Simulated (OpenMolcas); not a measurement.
**Ho²⁺ among point charges: CASSCF levels and susceptibility**

How does a field of 7 point charges split the states of Ho²⁺, and what χT follows?

Program: OpenMolcas 26.06. Level of theory: state-averaged CASSCF, spin-orbit coupling by RASSI with atomic mean-field integrals. These are calculated values, not measurements, unless marked.

**1. Starting point**

```
Species                           : Ho²⁺ (holmium, Z = 67, 65 electrons)
Basis                             : ANO-RCC-VDZP [7s6p4d2f1g], 68 functions
Scalar Hamiltonian                : DKH2, point nucleus
Inactive shells                   : 1s 2s 2p 3s 3p 3d 4s 4p 4d 5s 5p
Active space                      : 11 electrons in 7 orbitals (4f)
Some configurations of this space : 4f11
Orbitals                          : optimised for the highest spin of each parity, averaged over all roots
```

The outer shells:

4f11
```
4f [↑↓][↑↓][↑↓][↑↓][↑ ][↑ ][↑ ]
```

The ion sits among 7 point charges of -1 e arranged as a pentagonal bipyramid (D5h), 2.66 Å from the ion, with the axial distance 2.846 Å.

Each step is its own input file, run in one work folder so that later steps find the files of earlier ones. Labels, J, g values, rates, χT and fits are worked out afterwards by a script from the matrices that RASSI stores.

**2. One- and two-electron integrals**

Contents of a.inp:

```
&GATEWAY
Coord
1

Ho 0.0 0.0 0.0
Basis=ANO-RCC-VDZP
Group=NoSym
NoMove
AngMom=0.0 0.0 0.0
AMFI
XField
7 Angstrom 0
2.660000 0.000000 0.000000 -1.000000
0.821985 2.529810 0.000000 -1.000000
-2.151985 1.563509 0.000000 -1.000000
-2.151985 -1.563509 0.000000 -1.000000
0.821985 -2.529810 0.000000 -1.000000
0.000000 0.000000 2.846200 -1.000000
0.000000 0.000000 -2.846200 -1.000000
&SEWARD
```

Launch:

```console
> OMP_NUM_THREADS=1 MOLCAS_MEM=2252 MOLCAS_PROJECT=a pymolcas a.inp > a.log
```

Output:

```text
Basis set label: HO.ANO-RCC...7S6P4D2F1G.

      Electronic valence basis set:
      ------------------
      Associated Effective Charge  67.000000 au
      Associated Actual Charge     67.000000 au
      Nuclear Model: Point charge

      Shell  nPrim  nBasis  Cartesian Spherical Contaminant
         s      25       7        X
         p      22       6        X
         d      15       4                 X
         f      11       2                 X
         g       4       1                 X
                  Relativistic Douglas-Kroll-Hess integrals:
                    - DKH order of Hamiltonian: 2
                    - DKH order of Properties : 0
                  Atomic mean-field integrals
```

**3. Reference wave functions, quartets, 35 roots**

Contents of a.inp:

```
&RASSCF
FileOrb=start.orb
Symmetry=1
Spin=4
nActEl=11 0 0
Inactive=27
Ras2=7
CIRoot=35 35 1
SDav=35
CIMx=300
Iter=120 100
PrWF=0.3
OrbListing=Nothing
MaxOrb=0
>>> COPY $Project.JobIph JOB001
```

Launch:

```console
> OMP_NUM_THREADS=1 MOLCAS_MEM=2252 MOLCAS_PROJECT=a pymolcas a.inp > a.log
```

start.orb holds the contracted functions of the basis, ordered by shell, or the orbitals of the step before.

Output, shortened:

```text
[...]
      Number of active orbitals                  7
[...]
      Spin quantum number                      1.5
[...]
      Active orbitals                            7
[...]
      Number of CSFs                            35
      Number of root(s) required                35
[...]
      Convergence after 13 iterations
[...]
      Natural orbitals and occupation numbers for root  1
      sym 1:   1.500000   1.500000   2.000000   1.000000   2.000000   1.500000   1.500000
      Natural orbitals and occupation numbers for root  2
      sym 1:   1.500000   1.500000   2.000000   1.000000   2.000000   1.500000   1.500000
      Natural orbitals and occupation numbers for root  3
      sym 1:   1.500000   1.500000   1.500447   2.000000   1.499553   1.500000   1.500000
::    RASSCF root number  1 Total energy: -12606.98805357
::    RASSCF root number  2 Total energy: -12606.98805329
::    RASSCF root number  3 Total energy: -12606.98802022
[...]
::    RASSCF root number 27 Total energy: -12606.86680357
::    RASSCF root number 28 Total energy: -12606.86680357
::    RASSCF root number 29 Total energy: -12606.86659269
::    RASSCF root number 30 Total energy: -12606.86659269
```

**4. Reference wave functions, doublets, 112 roots**

Contents of a.inp:

```
&RASSCF
FileOrb=start.orb
Symmetry=1
Spin=2
nActEl=11 0 0
Inactive=27
Ras2=7
CIRoot=112 112 1
SDav=112
CIMx=300
Iter=120 100
PrWF=0.3
OrbListing=Nothing
MaxOrb=0
CIOnly
>>> COPY $Project.JobIph JOB002
```

Launch:

```console
> OMP_NUM_THREADS=1 MOLCAS_MEM=2252 MOLCAS_PROJECT=a pymolcas a.inp > a.log
```

Output, shortened:

```text
[...]
      Number of active orbitals                  7
[...]
      Spin quantum number                      0.5
[...]
      Active orbitals                            7
[...]
      Number of CSFs                           112
      Number of root(s) required               112
[...]
      Natural orbitals and occupation numbers for root  1
      sym 1:   1.549511   1.552620   1.617748   1.560242   1.617748   1.552620   1.549511
      Natural orbitals and occupation numbers for root  2
      sym 1:   1.547599   1.540172   1.594887   1.616692   1.586555   1.566644   1.547451
      Natural orbitals and occupation numbers for root  3
      sym 1:   1.547451   1.566644   1.586555   1.616692   1.594887   1.540172   1.547599
::    RASSCF root number  1 Total energy: -12606.91273682
::    RASSCF root number  2 Total energy: -12606.91270236
::    RASSCF root number  3 Total energy: -12606.91270236
[...]
::    RASSCF root number 27 Total energy: -12606.87416797
::    RASSCF root number 28 Total energy: -12606.87416797
::    RASSCF root number 29 Total energy: -12606.87358769
::    RASSCF root number 30 Total energy: -12606.87358769
```

CIOnly: the orbitals of an earlier block are kept, and only the CI is solved.

**5. State interaction with spin-orbit coupling**

Contents of a.inp:

```
&RASSI
NrOfJobIphs=2 35 73
1 2 3 4 5 6 7 8 9 10 11 12 13 14 15 16 17 18 19 20 21 22 23 24 25 26 27
28 29 30 31 32 33 34 35
1 2 3 4 5 6 7 8 9 10 11 12 13 14 15 16 17 18 19 20 21 22 23 24 25 26 27
28 29 30 31 32 33 34 35 36 37 38 39 40 41 42 43 44 45 46 47 48 49 50 51
52 53 54 55 56 57 58 59 60 61 62 63 64 65 66 67 68 69 70 71 72 73
IphNames
JOB001
JOB002
EJob
SpinOrbit
DIPRint=1.0
SOCoupling=1000.0
Subsets=2
Property=9
'ANGMOM' 1 'ANGMOM' 2 'ANGMOM' 3 'MLTPL  1' 1 'MLTPL  1' 2 'MLTPL  1' 3
'AMFI' 1 'AMFI' 2 'AMFI' 3
SOProperty=3
'ANGMOM' 1 'ANGMOM' 2 'ANGMOM' 3
```

Output:

```text
SPIN-FREE ENERGIES:
  (Shifted by EMIN (a.u.) =     -12606.9880535723)

 SF State       Relative EMIN(au)   Rel lowest level(eV)    D:o, cm**(-1)      L_eff

     1             0.0000000000        0.0000000000              0.0000         6.0
     2             0.0000002866        0.0000078000              0.0629         6.0
     3             0.0000333530        0.0009075811              7.3201         6.0
     4             0.0000333530        0.0009075811              7.3201         6.0
     5             0.0002088670        0.0056835595             45.8410         6.0
     6             0.0002088670        0.0056835595             45.8410         6.0
     7             0.0005139825        0.0139861752            112.8061         6.0
     8             0.0005139825        0.0139861752            112.8061         6.0
     9             0.0008059087        0.0219298920            176.8765         6.0
    10             0.0008059087        0.0219298920            176.8765         6.0
    11             0.0010095003        0.0274699033            221.5597         6.0
    12             0.0010095013        0.0274699308            221.5599         6.0
    13             0.0010819170        0.0294404622            237.4533         6.0
    36             0.0753167492        2.0494731527          16530.1158         5.0
    37             0.0753512122        2.0504109380          16537.6795         5.0
    38             0.0753512122        2.0504109380          16537.6795         5.0
    39             0.0754454761        2.0529759911          16558.3681         5.0
    40             0.0754454761        2.0529759911          16558.3681         5.0
    41             0.0755702788        2.0563720461          16585.7591         5.0
    42             0.0755702788        2.0563720461          16585.7591         5.0
    43             0.0756763310        2.0592578712          16609.0348         5.0
    44             0.0756763310        2.0592578712          16609.0348         5.0
    45             0.0757064584        2.0600776818          16615.6471         5.0
    46             0.0757068113        2.0600872827          16615.7245         5.0
    14             0.0767209664        2.0876838498          16838.3058         3.0
    15             0.0767209676        2.0876838826          16838.3061         3.0
    16             0.0768075515        2.0900399496          16857.3090         3.0
    17             0.0768075515        2.0900399496          16857.3090         3.0
    18             0.0768115130        2.0901477495          16858.1785         3.0
    19             0.0771389437        2.0990575905          16930.0412         0.0
    20             0.0779728794        2.1217501387          17113.0690         3.0
    21             0.0779728794        2.1217501387          17113.0690         3.0
    47             0.0998800431        2.7178744316          21921.1356         4.0
    48             0.1000189371        2.7216539295          21951.6194         4.0
    49             0.1000189382        2.7216539593          21951.6196         4.0
    50             0.1003777648        2.7314181295          22030.3729         4.0
    51             0.1003777648        2.7314181295          22030.3729         4.0
    52             0.1008355346        2.7438746795          22130.8418         4.0
    53             0.1008355346        2.7438746795          22130.8418         4.0
    54             0.1012028454        2.7538697160          22211.4572         4.0
Eigenvalues of complex Hamiltonian:
   -----------------------------------
  (Shifted by EMIN (a.u.) =     -12606.9880535723)

 SO State       Relative EMIN(au)   Rel lowest level(eV)    D:o, cm**(-1)     J-value

     1            -0.0307085824        0.0000000000              0.0000         4.2
     2            -0.0307085824        0.0000000000              0.0000         4.2
     3            -0.0306931725        0.0004193240              3.3821         2.3
     4            -0.0306931725        0.0004193240              3.3821         2.3
     5            -0.0305706943        0.0037521262             30.2629         5.3
     6            -0.0305706943        0.0037521262             30.2629         5.3
     7            -0.0303510279        0.0097295532             78.4741         6.1
     8            -0.0303510279        0.0097295532             78.4741         6.1
     9            -0.0301071908        0.0163646971            131.9902         6.7
    10            -0.0301071908        0.0163646971            131.9902         6.7
    11            -0.0298846968        0.0224190690            180.8220         7.1
    12            -0.0298846968        0.0224190690            180.8220         7.1
    13            -0.0297175429        0.0269675581            217.5080         7.4
    14            -0.0297175429        0.0269675581            217.5080         7.4
    15            -0.0296283315        0.0293951240            237.0877         7.5
    16            -0.0296283315        0.0293951240            237.0877         7.5
    17            -0.0055497532        0.6846066170           5521.7247         2.1
    18            -0.0055497532        0.6846066170           5521.7247         2.1
    19            -0.0054913897        0.6861947700           5534.5341         3.8
    20            -0.0054913897        0.6861947700           5534.5341         3.8
    21            -0.0053086962        0.6911661141           5574.6307         4.9
    22            -0.0053086962        0.6911661141           5574.6307         4.9
    23            -0.0050757458        0.6975050171           5625.7574         5.6
    24            -0.0050757458        0.6975050171           5625.7574         5.6
    25            -0.0048491530        0.7036709215           5675.4887         6.0
    26            -0.0048491530        0.7036709215           5675.4887         6.0
    27            -0.0046723650        0.7084815682           5714.2892         6.3
    28            -0.0046723650        0.7084815682           5714.2892         6.3
    29            -0.0045759267        0.7111057874           5735.4550         6.5
    30            -0.0045759267        0.7111057874           5735.4550         6.5
    31             0.0107083692        1.1270126659           9089.9702         1.9
    32             0.0107083692        1.1270126659           9089.9702         1.9
    33             0.0108154888        1.1299275390           9113.4802         3.5
    34             0.0108154888        1.1299275390           9113.4802         3.5
    35             0.0110176412        1.1354283859           9157.8475         4.4
    36             0.0110176412        1.1354283859           9157.8475         4.4
    37             0.0112329430        1.1412870466           9205.1008         5.0
    38             0.0112329430        1.1412870466           9205.1008         5.0
    39             0.0114066497        1.1460138474           9243.2250         5.3
    40             0.0114066497        1.1460138474           9243.2250         5.3
    41             0.0115027463        1.1486287676           9264.3158         5.5
Weights of the five most important spin-orbit-free states for each spin-orbit state.

 SO State  Total energy (au)           Spin-free states, spin, and weights
 -------------------------------------------------------------------------------------------------------
    1        -0.030709       1 1.5  0.3924    2 1.5  0.3924    3 1.5  0.0976    4 1.5  0.0976   59 0.5  0.0093
    2        -0.030709       1 1.5  0.3924    2 1.5  0.3924    4 1.5  0.0976    3 1.5  0.0976   58 0.5  0.0093
    3        -0.030693       3 1.5  0.4900    4 1.5  0.4900   56 0.5  0.0100   57 0.5  0.0100   93 0.5  0.0001
    4        -0.030693       3 1.5  0.4900    4 1.5  0.4900   56 0.5  0.0100   57 0.5  0.0100   93 0.5  0.0001
    5        -0.030571       5 1.5  0.3065    6 1.5  0.3065    1 1.5  0.1695    2 1.5  0.1695    3 1.5  0.0141
    6        -0.030571       5 1.5  0.3065    6 1.5  0.3065    1 1.5  0.1695    2 1.5  0.1695    3 1.5  0.0141
    7        -0.030351       8 1.5  0.2339    7 1.5  0.2339    6 1.5  0.2154    5 1.5  0.2154    2 1.5  0.0397
    8        -0.030351       8 1.5  0.2339    7 1.5  0.2339    6 1.5  0.2154    5 1.5  0.2154    2 1.5  0.0397
    9        -0.030107       8 1.5  0.2383    7 1.5  0.2383   10 1.5  0.1745    9 1.5  0.1745    6 1.5  0.0729
   10        -0.030107       8 1.5  0.2383    7 1.5  0.2383   10 1.5  0.1745    9 1.5  0.1745    6 1.5  0.0729
   11        -0.029885      10 1.5  0.2425    9 1.5  0.2425   11 1.5  0.1267   12 1.5  0.1267    7 1.5  0.1098
   12        -0.029885      10 1.5  0.2425    9 1.5  0.2425   11 1.5  0.1267   12 1.5  0.1267    7 1.5  0.1098
```

These steps took 37 s in all on 1 thread of Intel Xeon Platinum 8488C (Sapphire Rapids), shared host.

States without spin-orbit coupling:

```
  state  degeneracy  E (cm-1)  free-ion L (%)
quartet           2         0         I (100)
quartet           2         7         I (100)
quartet           2        46         I (100)
quartet           2       113         I (100)
quartet           2       177         I (100)
quartet           2       222         I (100)
quartet           1       237         I (100)
doublet           1     16530         H (100)
doublet           2     16538         H (100)
doublet           2     16558         H (100)
doublet           2     16586         H (100)
doublet           2     16609         H (100)
doublet           2     16616         H (100)
quartet           2     16838         F (100)
quartet           2     16857         F (100)
quartet           1     16858         F (100)
quartet           1     16930         S (100)
quartet           2     17113         F (100)
doublet           1     21921         G (100)
doublet           2     21952         G (100)
doublet           2     22030         G (100)
doublet           2     22131         G (100)
doublet           2     22211         G (100)
doublet           2     24656         K (100)
```

With spin-orbit coupling:

```csv
E (cm-1),Degeneracy,2S+1,J,abs mJ (%),g
0.0,2,4,7.50,13/2 (100),0.00 0.00 15.57
3.4,2,4,7.50,15/2 (100),0.00 0.00 17.97
30.3,2,4,7.50,11/2 (100),0.00 0.00 13.17
78.5,2,4,7.50,9/2 (100),0.00 0.00 10.76
132.0,2,4,7.50,7/2 (100),0.00 0.00 8.36
180.8,2,4,7.50,5/2 (100),0.00 0.00 5.97
217.5,2,4,7.50,3/2 (100),0.00 0.00 3.58
237.1,2,4,7.50,1/2 (100),1.19 9.58 9.58
5522,2,4,6.50,13/2 (100),0.00 0.00 14.39
5535,2,4,6.50,11/2 (100),0.00 0.00 12.18
5575,2,4,6.50,9/2 (100),0.00 0.00 9.96
5626,2,4,6.50,7/2 (100),0.00 0.00 7.73
5675,2,4,6.50,5/2 (100),0.00 0.00 5.50
5714,2,4,6.50,3/2 (100),0.00 0.00 3.30
5735,2,4,6.50,1/2 (100),1.10 7.74 7.74
9090,2,4,5.50,11/2 (100),0.00 0.00 10.74
9113,2,4,5.50,9/2 (100),0.00 0.00 8.82
9158,2,4,5.50,7/2 (100),0.00 0.00 6.86
9205,2,4,5.50,5/2 (100),0.00 0.00 4.89
9243,2,4,5.50,3/2 (100),0.00 0.00 2.93
9264,2,4,5.50,1/2 (100),0.98 5.84 5.84
11606,2,4,4.50,9/2 (100),0.00 0.00 6.91
11618,2,4,4.50,7/2 (100),0.00 0.00 5.41
11670,2,4,4.50,5/2 (100),0.00 0.00 3.89
```

The table of states holds 24 of 60 computed; the rest, higher up, is left out. Principal g values are given for doublets only; a zero marks a field direction without first-order Zeeman splitting.

Powder χT (cm³ K/mol): 8.92 at 2 K, 9.94 at 5 K, 10.53 at 10 K, 10.93 at 20 K, 11.21 at 50 K, 11.33 at 100 K, 11.38 at 150 K, 11.41 at 200 K, 11.42 at 250 K, 11.43 at 300 K.

Stevens parameters of the J = 15/2 multiplet, 237 cm⁻¹ wide (cm⁻¹): B20 = -1.482e+00, B40 = 2.988e-03, B60 = 1.311e-07.

**6. Results**

| quantity | value |
| --- | --- |
| method | CASSCF |
| spin-free ground state | quartet, 2-fold in its orbital part |
| first state of the same spin within the active space | quartet at 7.29 cm⁻¹ |
| lowest level | 2-fold, g = 0.00, 0.00, 15.57 |
| next level | 3.4 cm⁻¹ |
| χT at 300 K | 11.43 cm³ K/mol |
| effective moment at 300 K | 9.56 μB |

The spin-free ground state (quartet) comes to 100 % from free-ion I terms and keeps the highest spin of the shell. The doublets rest on orbitals optimised for another spin in at least one step, which raises them against the optimised states. Not all states of the active space went into the spin-orbit step. High states of lower spin are left out of the spin-orbit mixing, and CASSCF puts spin-flip levels too high. This is an electrostatic model: the charges have no orbitals.
